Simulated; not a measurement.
# GaGeHO (singlet): correlated methods under varied settings at a displaced geometry (v1), part 2 of 2

Gaussian basis; the settings change from run to run. Earlier steps stand in the parts before.

## Step 7: CCSD(T) on RHF/cc-pVDZ

Contents of in.yaml:

```yaml
crystal:
  periodic: [false, false, false]
  atoms:
    - {symbol: Ga, position_ang: [-0.004000, 0.062148, 1.699762]}
    - {symbol: Ge, position_ang: [-0.004833, -0.192966, -1.064562]}
    - {symbol: O, position_ang: [0.043131, 0.524484, -2.598926]}
    - {symbol: H, position_ang: [-0.059646, 1.282261, 0.395451]}
basis:
  gaussian: {orbitals: cc-pVDZ}
magnetization: {spin_polarized: false}
correlation: {method: ccsd_t, electrons: outside_noble_gas}
scf: {lower_state_search: off}
output: {forces: true}
```

Started as:

```
> dft run in.yaml --threads 1 --pin off --events-out ev --progress --plain --max-ram 2393MiB
```

The program printed:

```text
Functional definition: HF
  name "HF"
  cite "Fock, Z. Phys. 61, 126 (1930) doi:10.1007/BF01340294"
  parent pbe
  exchange = exact_x
  correlation = 0
these checks for a lower state are left out or cut short: starts, cluster_reference, orbital_swaps, neighbouring_geometries, increment
820 factors; integrals over basis functions are off by at most 1.2e-3 eV
mean field evaluation 1: about -110851.0217 eV, gradient 5.0e1 eV
mean field evaluation 2: about -110851.0307 eV, gradient 5.0e1 eV
mean field evaluation 4: about -110857.2647 eV, gradient 4.3e0 eV
mean field evaluation 8: about -110857.3881 eV, gradient 1.4e-1 eV
mean field -110857.38856606 eV, -4073.9338879660 hartree, gradient 3.3e-6 eV, S^2 0.000000; 0 other end points of the search recorded, 0 dependent functions left out; unrestricted orbitals would lower it
29 core orbitals not correlated: weight in the atoms' cores, before any rotation towards them, 0.993 or more for the frozen orbitals, at most 0.007 for the correlated occupied ones
reference -110857.38856606 eV, -4073.9338879660 hartree; 7, 7 occupied and 37, 37 virtual orbitals, 820 factors
second order -9.47739264 eV of doubles, -0.00000000 eV of singles
cycle   1  -9.03544208 eV  change    4.4e-1 eV  update   2.1e-1
cycle   2  -9.64431032 eV  change   -6.1e-1 eV  update   1.2e-1
cycle   3  -9.86683611 eV  change   -2.2e-1 eV  update   5.0e-2
cycle   4  -9.86686628 eV  change   -3.0e-5 eV  update   1.8e-2
cycle   5  -9.85714164 eV  change    9.7e-3 eV  update   8.0e-3
cycle   6  -9.86210555 eV  change   -5.0e-3 eV  update   3.4e-3
cycle   7  -9.86201044 eV  change    9.5e-5 eV  update   1.5e-3
cycle   8  -9.86101904 eV  change    9.9e-4 eV  update   6.4e-4
cycle   9  -9.86111972 eV  change   -1.0e-4 eV  update   3.0e-4
cycle  10  -9.86135735 eV  change   -2.4e-4 eV  update   1.2e-4
cycle  11  -9.86126950 eV  change    8.8e-5 eV  update   6.4e-5
cycle  12  -9.86122517 eV  change    4.4e-5 eV  update   3.4e-5
cycle  13  -9.86126725 eV  change   -4.2e-5 eV  update   1.4e-5
cycle  14  -9.86125145 eV  change    1.6e-5 eV  update   7.2e-6
cycle  15  -9.86125570 eV  change   -4.2e-6 eV  update   4.4e-6
cycle  16  -9.86125985 eV  change   -4.1e-6 eV  update   2.2e-6
perturbative correction -0.50247857 eV, -0.0184657470 hartree
the calculation of the forces begins
Total energy: -110867.75230448 eV, -4074.3147483281 hartree
Atom 0 at    -0.004000     0.062148     1.699762 Å, force    -0.005469     0.055613     0.188825 eV/Å
Atom 1 at    -0.004833    -0.192966    -1.064562 Å, force     0.038338     0.346704    -1.261570 eV/Å
Atom 2 at     0.043131     0.524484    -2.598926 Å, force    -0.033655    -0.452270     0.937085 eV/Å
Atom 3 at    -0.059646     1.282261     0.395451 Å, force     0.000786     0.049953     0.135661 eV/Å
Dipole moment:    -0.018864    -0.216805     0.834815 e Å
Checks for a lower state left out: starts, cluster_reference, orbital_swaps, neighbouring_geometries, increment
```

Wall time 9.5 s (1 thread of Arm Neoverse N1, shared host).

From the report: correlation -10.3637 eV; T1 0.037; largest double amplitude 0.07.

## Step 8: MP2 on RHF/cc-pVDZ

Edit in.yaml of step 7 so:

```diff
@@ -10,4 +10,3 @@
 magnetization: {spin_polarized: false}
-correlation: {method: ccsd_t, electrons: outside_noble_gas}
-scf: {lower_state_search: off}
+correlation: {method: mp2, electrons: outside_noble_gas}
 output: {forces: true}
```

The command is unchanged.

The program printed:

```text
Functional definition: HF
  name "HF"
  cite "Fock, Z. Phys. 61, 126 (1930) doi:10.1007/BF01340294"
  parent pbe
  exchange = exact_x
  correlation = 0
820 factors; integrals over basis functions are off by at most 1.2e-3 eV
mean field evaluation 1: about -110851.0217 eV, gradient 5.0e1 eV
mean field evaluation 2: about -110851.0307 eV, gradient 5.0e1 eV
mean field evaluation 4: about -110857.2647 eV, gradient 4.3e0 eV
mean field evaluation 8: about -110857.3881 eV, gradient 1.4e-1 eV
mean field -110857.38856606 eV, -4073.9338879660 hartree, gradient 3.3e-6 eV, S^2 0.000000; 0 other end points of the search recorded, 0 dependent functions left out; unrestricted orbitals would lower it
mean field evaluation 16: about -110857.5906 eV, gradient 3.1e-1 eV
29 core orbitals not correlated: weight in the atoms' cores, before any rotation towards them, 0.993 or more for the frozen orbitals, at most 0.007 for the correlated occupied ones
reference -110857.38856606 eV, -4073.9338879660 hartree; 7, 7 occupied and 37, 37 virtual orbitals, 820 factors
second order -9.47739264 eV of doubles, -0.00000000 eV of singles
the calculation of the forces begins
Total energy: -110866.86595870 eV, -4074.2821757214 hartree
Atom 0 at    -0.004000     0.062148     1.699762 Å, force    -0.007461     0.092990     0.099480 eV/Å
Atom 1 at    -0.004833    -0.192966    -1.064562 Å, force     0.037647     0.338788    -1.190269 eV/Å
Atom 2 at     0.043131     0.524484    -2.598926 Å, force    -0.031010    -0.454201     0.854924 eV/Å
Atom 3 at    -0.059646     1.282261     0.395451 Å, force     0.000824     0.022423     0.235865 eV/Å
Dipole moment:    -0.017272    -0.191455     0.776228 e Å
```

Wall time 7.5 s (1 thread of Arm Neoverse N1, shared host).

## Step 9: MP2 on RHF/cc-pVDZ

Edit in.yaml of step 8 so:

```diff
@@ -10,3 +10,2 @@
 magnetization: {spin_polarized: false}
-correlation: {method: mp2, electrons: outside_noble_gas}
-output: {forces: true}
+correlation: {method: mp2, electrons: valence}
```

The command is unchanged.

The program printed:

```text
Functional definition: HF
  name "HF"
  cite "Fock, Z. Phys. 61, 126 (1930) doi:10.1007/BF01340294"
  parent pbe
  exchange = exact_x
  correlation = 0
820 factors; integrals over basis functions are off by at most 1.2e-3 eV
mean field evaluation 1: about -110851.0217 eV, gradient 5.0e1 eV
mean field evaluation 2: about -110851.0307 eV, gradient 5.0e1 eV
mean field evaluation 4: about -110857.2647 eV, gradient 4.3e0 eV
mean field evaluation 8: about -110857.3881 eV, gradient 1.4e-1 eV
mean field -110857.38856606 eV, -4073.9338879660 hartree, gradient 3.3e-6 eV, S^2 0.000000; 0 other end points of the search recorded, 0 dependent functions left out; unrestricted orbitals would lower it
mean field evaluation 16: about -110857.5906 eV, gradient 3.1e-1 eV
19 core orbitals not correlated: weight in the atoms' cores, before any rotation towards them, 1.000 or more for the frozen orbitals, at most 0.000 for the correlated occupied ones
reference -110857.38856606 eV, -4073.9338879660 hartree; 17, 17 occupied and 37, 37 virtual orbitals, 820 factors
second order -10.44158346 eV of doubles, -0.00000000 eV of singles
Total energy: -110867.83014952 eV, -4074.3176090806 hartree
```

Run time: 3.8 s. Hardware: 1 thread of Arm Neoverse N1, shared host.

## Step 10: CCSD(T) on RHF/def2-SVPD

Edit in.yaml of step 9 so:

```diff
@@ -8,4 +8,6 @@
 basis:
-  gaussian: {orbitals: cc-pVDZ}
+  gaussian: {orbitals: def2-SVPD}
 magnetization: {spin_polarized: false}
-correlation: {method: mp2, electrons: valence}
+correlation: {method: ccsd_t, electrons: outside_noble_gas, diis_vectors: 1}
+scf: {lower_state_search: full}
+output: {forces: true}
```

Same command.

The program printed:

```text
Functional definition: HF
  name "HF"
  cite "Fock, Z. Phys. 61, 126 (1930) doi:10.1007/BF01340294"
  parent pbe
  exchange = exact_x
  correlation = 0
1028 factors; integrals over basis functions are off by at most 9.8e-4 eV
mean field evaluation 1: about -110836.9429 eV, gradient 5.2e1 eV
mean field evaluation 2: about -110836.9847 eV, gradient 5.2e1 eV
mean field evaluation 4: about -110843.5693 eV, gradient 4.7e0 eV
mean field evaluation 8: about -110843.7128 eV, gradient 4.6e-1 eV
mean field evaluation 16: about -110843.7145 eV, gradient 2.0e-6 eV
mean field evaluation 32: about -110836.7187 eV, gradient 4.6e0 eV
mean field -110843.71445685 eV, -4073.4313737211 hartree, gradient 2.0e-6 eV, S^2 0.000000; 0 other end points of the search recorded, 0 dependent functions left out; unrestricted orbitals would lower it
29 core orbitals not correlated: weight in the atoms' cores, before any rotation towards them, 0.993 or more for the frozen orbitals, at most 0.006 for the correlated occupied ones
reference -110843.71445685 eV, -4073.4313737211 hartree; 7, 7 occupied and 71, 71 virtual orbitals, 1028 factors
second order -9.88181443 eV of doubles, -0.00000000 eV of singles
cycle   1  -9.43393358 eV  change    4.5e-1 eV  update   2.0e-1
cycle   2  -10.01762443 eV  change   -5.8e-1 eV  update   1.1e-1
cycle   3  -10.14214031 eV  change   -1.2e-1 eV  update   4.7e-2
cycle   4  -10.20018782 eV  change   -5.8e-2 eV  update   2.3e-2
cycle   5  -10.22591411 eV  change   -2.6e-2 eV  update   1.2e-2
cycle   6  -10.22185303 eV  change    4.1e-3 eV  update   7.2e-3
cycle   7  -10.22402529 eV  change   -2.2e-3 eV  update   4.1e-3
cycle   8  -10.22774989 eV  change   -3.7e-3 eV  update   2.4e-3
cycle   9  -10.22839966 eV  change   -6.5e-4 eV  update   1.5e-3
cycle  10  -10.22855657 eV  change   -1.6e-4 eV  update   9.8e-4
cycle  11  -10.22863828 eV  change   -8.2e-5 eV  update   5.1e-4
cycle  12  -10.22886314 eV  change   -2.2e-4 eV  update   2.9e-4
cycle  13  -10.22880728 eV  change    5.6e-5 eV  update   1.5e-4
cycle  14  -10.22887012 eV  change   -6.3e-5 eV  update   1.0e-4
cycle  15  -10.22886350 eV  change    6.6e-6 eV  update   4.5e-5
cycle  16  -10.22887046 eV  change   -7.0e-6 eV  update   2.5e-5
cycle  17  -10.22886320 eV  change    7.3e-6 eV  update   1.3e-5
cycle  18  -10.22886671 eV  change   -3.5e-6 eV  update   9.6e-6
cycle  19  -10.22886712 eV  change   -4.2e-7 eV  update   5.3e-6
cycle  20  -10.22886661 eV  change    5.2e-7 eV  update   3.7e-6
cycle  21  -10.22886784 eV  change   -1.2e-6 eV  update   2.3e-6
perturbative correction -0.54195265 eV, -0.0199163926 hartree
the calculation of the forces begins
Total energy: -110854.48527734 eV, -4073.8271940735 hartree
Atom 0 at    -0.004000     0.062148     1.699762 Å, force    -0.003004     0.054793     0.294060 eV/Å
Atom 1 at    -0.004833    -0.192966    -1.064562 Å, force     0.037007     0.395473    -1.409016 eV/Å
Atom 2 at     0.043131     0.524484    -2.598926 Å, force    -0.034998    -0.478077     1.048083 eV/Å
Atom 3 at    -0.059646     1.282261     0.395451 Å, force     0.000996     0.027811     0.066873 eV/Å
Dipole moment:    -0.024170    -0.260560     1.033173 e Å
```

Run time: 39 s. Hardware: 1 thread of Arm Neoverse N1, shared host; peak memory 0.42 GiB.

From the report: correlation -10.7708 eV; T1 0.035; largest double amplitude 0.05.

## Step 11: All runs side by side

```tsv
level	correlated	functions	energy (eV)	time
HF/cc-pVDZ		73	-110857.3886	3.9 s
BCCD on UHF/cc-pVDZ	outside noble gas	73	-110867.1577	6.5 s
MP2 on RHF/STO-3G	valence	42	-109582.7885	8.5 s
CCSD(T) on RHF/6-31G	valence	69	-110855.7050	7 s
NEVPT2(2,2)/STO-3G	outside noble gas	42	-109581.8456	5.5 s
CCSD(T) on RHF/cc-pVDZ	outside noble gas	73	-110867.7523	9.5 s
MP2 on RHF/cc-pVDZ	outside noble gas	73	-110866.8660	7.5 s
MP2 on RHF/cc-pVDZ	valence	73	-110867.8301	3.8 s
CCSD(T) on RHF/def2-SVPD	outside noble gas	107	-110854.4853	39 s
```

## Step 12: Summary of results

What follows sums up all 2 parts.

| quantity | value |
| --- | --- |
| runs | 9 |
| quickest | MP2 on RHF/cc-pVDZ, 3.8 s |
| slowest | CCSD(T) on RHF/def2-SVPD, 39 s |

What this shows: Total energies in different bases, with other cores or another treatment of relativity can't be set against each other. CCSD(T) on RHF/def2-SVPD took 10 times as long as MP2 on RHF/cc-pVDZ; the jobs differ in more than the method.
